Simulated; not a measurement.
**Mg: energies, forces and stress near the listed structure**

A set of self-consistent runs on Mg under further strains and shifts, distortions that keep the symmetry, other functionals, to map its energy surface near the listed cell.

Computed with an electronic-structure code (DFT PBEsol, scalar-relativistic, plane waves, PAW, unless a step's input says otherwise).

## (1) The system as given

Symmetry: Im-3m, No. 229, cubic system. Conventional cell: a = 3.546 Å, b = 3.546 Å, c = 3.546 Å, α = 90.00°, β = 90.00°, γ = 90.00°. Mg (site symmetry m-3m) has 8 Mg at 3.07 Å as nearest neighbours.

As a file:

```cif
data_structure
_symmetry_space_group_name_H-M 'P 1'
_symmetry_Int_Tables_number 1
_cell_length_a 3.0705
_cell_length_b 3.0705
_cell_length_c 3.0705
_cell_angle_alpha 109.471
_cell_angle_beta 109.471
_cell_angle_gamma 109.471
_cell_volume 22.29
loop_
_atom_site_label
_atom_site_type_symbol
_atom_site_fract_x
_atom_site_fract_y
_atom_site_fract_z
_atom_site_occupancy
Mg1 Mg 0.00000 0.00000 0.00000 1
```

The structure comes from the Materials Project (structure only).

## (2) Functional and cell changed: r2SCAN

The change: strain xx, yy, zz, yz, xz, xy = -2.5, -2.5, -2.5, +0.0, +0.0, +0.0 %.

File input.yaml:

```yaml
crystal:
  lattice:
    - [-1.7284808396, 1.7284808396, 1.7284808396]
    - [1.7284808396, -1.7284808396, 1.7284808396]
    - [1.7284808396, 1.7284808396, -1.7284808396]
  atoms:
    - { symbol: Mg, position: [0.0, 0.0, 0.0] }
basis:
  ecutwfc: 500
kpoints:
  mp_grid: { grid: [16, 16, 16] }
hamiltonian:
  xc: r2scan
scf:
  occupations: { method: gaussian, width: 0.1 }
output:
  forces: true
  stress: true
  eigenvalues: true
```

Launch:

```console
dft run input.yaml --threads 1 --pin off --max-ram 1331MiB --backend cpu --events-out ev --progress --plain --runs-dir out
```

The program printed, shortened:

```text
Warning: RAYON_NUM_THREADS=1 ignored (pool sized by the plan → 1); use --threads N
[...]
Pseudopotentials: kind: paw
Pseudopotential: Mg, paw, valence charge 10, recommended cutoff 500 eV (meta_gga), Mg.paw
Functional definition: r2SCAN
[...]
Crystal: 1 atoms, lattice volume = 20.656 Å³
Basis set: ecut = 500 eV, 531 PW (Γ), exchange–correlation on 96×96×96 points (64 copies of the dense FFT grid, shifted against one another)
Bands: 9, of which v1, the nominal top of the filled ones, is band 5 counted from 1 (4 counted from 0)
Symmetry: 48 space group operations
Space group: Im-3m (ITA 229), of the structure as read, at distance tolerance 2.7e-5 Å
k-points: 145 of 4096
[...]
SCF iter   1: F=—  HF=-1926.353373 eV  |F-HF|=—  |Δ(HF+E_count)|=         —  Δρ=7.59e-3  dr2=3.68e-3  dr2_τ=4.62e-4  ethr=1.77e-3  ⟨swp⟩=5.8  Hψ=9423  notcnv=0
[...]
SCF iter   6: F=-1926.358337 eV  HF=-1926.358337 eV  |F-HF|=4.55e-13  |Δ(HF+E_count)|=   1.26e-9  Δρ=1.09e-7  dr2=1.21e-12  dr2_τ=6.30e-13  ethr=7.31e-12  ⟨swp⟩=1.3  Hψ=3957  notcnv=0
[...]
SCF converged after 6 iterations
Free energy (F): -1926.358337 eV
[...]
E sigma→0 (E₀):  -1926.357323 eV
Entropy (-TS):   -0.002029 eV (-2.029 meV/atom)
Fermi energy:    6.611487 eV
[...]
--- Forces (eV/Å), atoms counted from 1 ---
  atom   1  Mg     0.00000000     0.00000000     0.00000000
[...]
--- Stress (GPa, compression-positive) ---
        3.941855       0.000000      -0.000000
       -0.000000       3.941855      -0.000000
        0.000000       0.000000       3.941855
  P = ⅓ Tr σ = 3.9419 GPa (39.419 kbar)
--- Band table (eV; the first three rows and the last of 145) ---
  k-point 0: bands = ["-72.2964", "-37.3686", "-37.3686", "-37.3686", "-1.2899", "21.1837", "21.1837", "21.1837", "23.4615"]
[...]
```

Wall time 8.8 s (1 thread of an x86-64 CPU, shared host); peak memory 0.37 GiB.

## (3) A change within the space group

Against the listed cell: strain xx, yy, zz, yz, xz, xy = -2.2, -2.2, -2.2, +0.0, +0.0, +0.0 %.

File input.yaml:

```yaml
crystal:
  lattice:
    - [-1.7342600518, 1.7342600518, 1.7342600518]
    - [1.7342600518, -1.7342600518, 1.7342600518]
    - [1.7342600518, 1.7342600518, -1.7342600518]
  atoms:
    - { symbol: Mg, position: [0.0, 0.0, 0.0] }
basis:
  ecutwfc: 420
kpoints:
  mp_grid: { grid: [16, 16, 16] }
hamiltonian:
  xc: pbesol
scf:
  occupations: { method: gaussian, width: 0.1 }
output:
  forces: true
  stress: true
  eigenvalues: true
  populations: true
```

Launch:

```console
dft run input.yaml --threads 1 --pin off --max-ram 1331MiB --backend cpu --events-out ev --progress --plain --runs-dir out
```

The program printed, shortened:

```text
Warning: RAYON_NUM_THREADS=1 ignored (pool sized by the plan → 1); use --threads N
[...]
[... 1 set-up line as earlier in the session ...]
Pseudopotential: Mg, paw, valence charge 10, recommended cutoff 420 eV (normal), Mg.paw
Functional definition: PBEsol
[...]
Crystal: 1 atoms, lattice volume = 20.864 Å³
Basis set: ecut = 420 eV, 381 PW (Γ), exchange–correlation on 48×48×48 points (8 copies of the dense FFT grid, shifted against one another)
Bands: 9, of which v1, the nominal top of the filled ones, is band 5 counted from 1 (4 counted from 0)
[... 1 set-up line as earlier in the session ...]
Space group: Im-3m (ITA 229), of the structure as read, at distance tolerance 2.8e-5 Å
k-points: 145 of 4096
[...]
SCF iter   1: F=—  HF=-1912.008908 eV  |F-HF|=—  |Δ(HF+E_count)|=         —  Δρ=2.20e-3  dr2=3.85e-4  ethr=1.77e-3  ⟨swp⟩=5.3  Hψ=9126  notcnv=0
[...]
SCF iter   6: F=-1912.008339 eV  HF=-1912.008339 eV  |F-HF|=6.82e-13  |Δ(HF+E_count)|=  3.21e-11  Δρ=2.73e-8  dr2=4.73e-14  ethr=1.00e-12  ⟨swp⟩=1.2  Hψ=3973  notcnv=0
[...]
SCF converged after 6 iterations
Free energy (F): -1912.008339 eV
[...]
E sigma→0 (E₀):  -1912.007271 eV
Entropy (-TS):   -0.002135 eV (-2.135 meV/atom)
Fermi energy:    6.455721 eV
[...]
--- Forces (eV/Å), atoms counted from 1 ---
  atom   1  Mg     0.00000000     0.00000000    -0.00000000
[...]
--- Stress (GPa, compression-positive) ---
        3.170882      -0.000000      -0.000000
        0.000000       3.170882       0.000000
       -0.000000       0.000000       3.170882
  P = ⅓ Tr σ = 3.1709 GPa (31.709 kbar)
--- Band table (eV; the first three rows and the last of 145) ---
  k-point 0: bands = ["-69.1250", "-36.0422", "-36.0422", "-36.0422", "-0.9248", "20.1136", "20.1136", "20.1136", "22.2371"]
[...]
--- Löwdin populations: 1 site ---
  site symbol       q [e]
     0     Mg      9.4566
  spilling = 0.054339 (of n_electrons = 10.000000)
```

Run time: 6 s. Hardware: 1 thread of an x86-64 CPU, shared host; peak memory 0.3 GiB.

By site:

| atom | Löwdin electrons |
| --- | --- |
| Mg1 | 9.46 |

The Löwdin counts miss 0.54 of the 10 electrons, which the atomic orbitals do not span, so they are no charges.

## (4) Functional and cell changed: r2SCAN

Against the listed cell: strain xx, yy, zz, yz, xz, xy = +1.3, +1.3, +1.3, +0.0, +0.0, +0.0 %.

File input.yaml:

```yaml
crystal:
  lattice:
    - [-1.7958458904, 1.7958458904, 1.7958458904]
    - [1.7958458904, -1.7958458904, 1.7958458904]
    - [1.7958458904, 1.7958458904, -1.7958458904]
  atoms:
    - { symbol: Mg, position: [0.0, 0.0, 0.0] }
basis:
  ecutwfc: 500
kpoints:
  mp_grid: { grid: [16, 16, 16] }
hamiltonian:
  xc: r2scan
scf:
  occupations: { method: gaussian, width: 0.1 }
output:
  forces: true
  stress: true
  eigenvalues: true
```

Launch:

```console
dft run input.yaml --threads 1 --pin off --max-ram 1331MiB --backend cpu --events-out ev --progress --plain --runs-dir out
```

The program printed, shortened:

```text
Warning: RAYON_NUM_THREADS=1 ignored (pool sized by the plan → 1); use --threads N
[...]
[... 3 set-up lines as earlier in the session ...]
[...]
Crystal: 1 atoms, lattice volume = 23.167 Å³
Basis set: ecut = 500 eV, 603 PW (Γ), exchange–correlation on 96×96×96 points (64 copies of the dense FFT grid, shifted against one another)
Bands: 9, of which v1, the nominal top of the filled ones, is band 5 counted from 1 (4 counted from 0)
[... 1 set-up line as earlier in the session ...]
Space group: Im-3m (ITA 229), of the structure as read, at distance tolerance 2.9e-5 Å
k-points: 145 of 4096
[...]
SCF iter   1: F=—  HF=-1926.373192 eV  |F-HF|=—  |Δ(HF+E_count)|=         —  Δρ=7.46e-3  dr2=4.07e-3  dr2_τ=2.78e-4  ethr=1.77e-3  ⟨swp⟩=5.7  Hψ=9388  notcnv=0
[...]
SCF iter   6: F=-1926.377441 eV  HF=-1926.377441 eV  |F-HF|=6.14e-12  |Δ(HF+E_count)|=   2.53e-9  Δρ=1.56e-7  dr2=2.98e-12  dr2_τ=3.27e-13  ethr=1.91e-11  ⟨swp⟩=1.8  Hψ=4065  notcnv=0
[...]
SCF converged after 6 iterations
Free energy (F): -1926.377441 eV
[...]
E sigma→0 (E₀):  -1926.376375 eV
Entropy (-TS):   -0.002133 eV (-2.133 meV/atom)
Fermi energy:    5.631685 eV
[...]
--- Forces (eV/Å), atoms counted from 1 ---
  atom   1  Mg     0.00000000     0.00000000     0.00000000
[...]
--- Stress (GPa, compression-positive) ---
       -1.049987       0.000000      -0.000000
        0.000000      -1.049987       0.000000
        0.000000      -0.000000      -1.049987
  P = ⅓ Tr σ = -1.0500 GPa (-10.500 kbar)
--- Band table (eV; the first three rows and the last of 145) ---
  k-point 0: bands = ["-73.4552", "-38.5349", "-38.5349", "-38.5349", "-1.7514", "19.3960", "19.3960", "19.3960", "21.5471"]
[...]
```

It took 12 s on 1 thread of an x86-64 CPU, shared host; peak memory 0.37 GiB.

## (5) Functional and cell changed: r2SCAN

The change: strain xx, yy, zz, yz, xz, xy = +2.6, +2.6, +2.6, +0.0, +0.0, +0.0 %.

input.yaml, as its differences from that of step 4:

```diff
@@ -2,5 +2,5 @@
   lattice:
-    - [-1.7958458904, 1.7958458904, 1.7958458904]
-    - [1.7958458904, -1.7958458904, 1.7958458904]
-    - [1.7958458904, 1.7958458904, -1.7958458904]
+    - [-1.81963639, 1.81963639, 1.81963639]
+    - [1.81963639, -1.81963639, 1.81963639]
+    - [1.81963639, 1.81963639, -1.81963639]
   atoms:
```

Launch:

```console
dft run input.yaml --threads 1 --pin off --max-ram 1331MiB --backend cpu --events-out ev --progress --plain --runs-dir out
```

The program printed, shortened:

```text
Warning: RAYON_NUM_THREADS=1 ignored (pool sized by the plan → 1); use --threads N
[...]
[... 3 set-up lines as earlier in the session ...]
[...]
Crystal: 1 atoms, lattice volume = 24.100 Å³
Basis set: ecut = 500 eV, 627 PW (Γ), exchange–correlation on 96×96×96 points (64 copies of the dense FFT grid, shifted against one another)
Bands: 9, of which v1, the nominal top of the filled ones, is band 5 counted from 1 (4 counted from 0)
[... 2 set-up lines as earlier in the session ...]
k-points: 145 of 4096
[...]
SCF iter   1: F=—  HF=-1926.363682 eV  |F-HF|=—  |Δ(HF+E_count)|=         —  Δρ=7.42e-3  dr2=4.23e-3  dr2_τ=2.37e-4  ethr=1.77e-3  ⟨swp⟩=5.8  Hψ=9420  notcnv=0
[...]
SCF iter   6: F=-1926.367531 eV  HF=-1926.367531 eV  |F-HF|=1.59e-11  |Δ(HF+E_count)|=   2.77e-9  Δρ=2.64e-7  dr2=9.91e-12  dr2_τ=1.54e-12  ethr=2.03e-11  ⟨swp⟩=2.3  Hψ=4258  notcnv=0
[...]
SCF converged after 6 iterations
Free energy (F): -1926.367531 eV
[...]
E sigma→0 (E₀):  -1926.366442 eV
Entropy (-TS):   -0.002179 eV (-2.179 meV/atom)
Fermi energy:    5.317780 eV
[...]
--- Forces (eV/Å), atoms counted from 1 ---
  atom   1  Mg     0.00000000    -0.00000000     0.00000000
[...]
--- Stress (GPa, compression-positive) ---
       -2.311242       0.000000      -0.000000
        0.000000      -2.311242      -0.000000
       -0.000000      -0.000000      -2.311242
  P = ⅓ Tr σ = -2.3112 GPa (-23.112 kbar)
--- Band table (eV; the first three rows and the last of 145) ---
  k-point 0: bands = ["-73.8348", "-38.9164", "-38.9164", "-38.9164", "-1.8954", "18.8144", "18.8144", "18.8144", "20.9240"]
[...]
```

Run time: 12 s. Hardware: 1 thread of an x86-64 CPU, shared host; peak memory 0.37 GiB.

## (6) A distortion of lower symmetry

What differs from the listed cell: strain xx, yy, zz, yz, xz, xy = -1.2, -1.2, -1.2, +6.0, -6.0, +6.0 %.

File input.yaml:

```yaml
crystal:
  lattice:
    - [-1.7517572374, 1.7517572374, 1.964488977]
    - [1.5390254978, -1.5390254978, 1.5390254978]
    - [1.964488977, 1.7517572374, -1.7517572374]
  atoms:
    - { symbol: Mg, position: [0.0, 0.0, 0.0] }
basis:
  ecutwfc: 420
kpoints:
  mp_grid: { grid: [15, 15, 15] }
hamiltonian:
  xc: pbesol
scf:
  occupations: { method: gaussian, width: 0.1 }
output:
  forces: true
  stress: true
  eigenvalues: true
```

Launch:

```console
dft run input.yaml --threads 1 --pin off --max-ram 1331MiB --backend cpu --events-out ev --progress --plain --runs-dir out
```

The program printed, shortened:

```text
Warning: RAYON_NUM_THREADS=1 ignored (pool sized by the plan → 1); use --threads N
[...]
[... 3 set-up lines as earlier in the session ...]
[...]
Crystal: 1 atoms, lattice volume = 21.255 Å³
Basis set: ecut = 420 eV, 417 PW (Γ), exchange–correlation on 48×36×48 points (8 copies of the dense FFT grid, shifted against one another)
Bands: 9, of which v1, the nominal top of the filled ones, is band 5 counted from 1 (4 counted from 0)
Symmetry: 12 space group operations
Space group: R-3m (ITA 166), of the structure as read, at distance tolerance 2.8e-5 Å
k-points: 344 of 3375
[...]
SCF iter   1: F=—  HF=-1911.862172 eV  |F-HF|=—  |Δ(HF+E_count)|=         —  Δρ=2.27e-3  dr2=4.87e-4  ethr=1.77e-3  ⟨swp⟩=5.3  Hψ=21735  notcnv=0
[...]
SCF iter   6: F=-1911.861547 eV  HF=-1911.861547 eV  |F-HF|=1.36e-12  |Δ(HF+E_count)|=  8.73e-11  Δρ=1.61e-7  dr2=1.89e-12  ethr=2.31e-12  ⟨swp⟩=1.8  Hψ=9464  notcnv=0
[...]
SCF converged after 6 iterations
Free energy (F): -1911.861547 eV
[...]
E sigma→0 (E₀):  -1911.860255 eV
Entropy (-TS):   -0.002583 eV (-2.583 meV/atom)
Fermi energy:    6.200522 eV
[...]
--- Forces (eV/Å), atoms counted from 1 ---
  atom   1  Mg     0.00000000    -0.00000000    -0.00000000
[...]
--- Stress (GPa, compression-positive) ---
        4.512992      -6.934315       6.934315
       -6.934315       4.512992      -6.934315
        6.934315      -6.934315       4.512992
  P = ⅓ Tr σ = 4.5130 GPa (45.130 kbar)
--- Band table (eV; the first three rows and the last of 344) ---
  k-point 0: bands = ["-69.3531", "-36.2702", "-36.2702", "-36.2526", "-1.0073", "18.4381", "18.4381", "18.4429", "19.3966"]
[...]
```

Wall time 11 s (1 thread of an x86-64 CPU, shared host); peak memory 0.34 GiB.

(Part 1 of 2 ends here.)
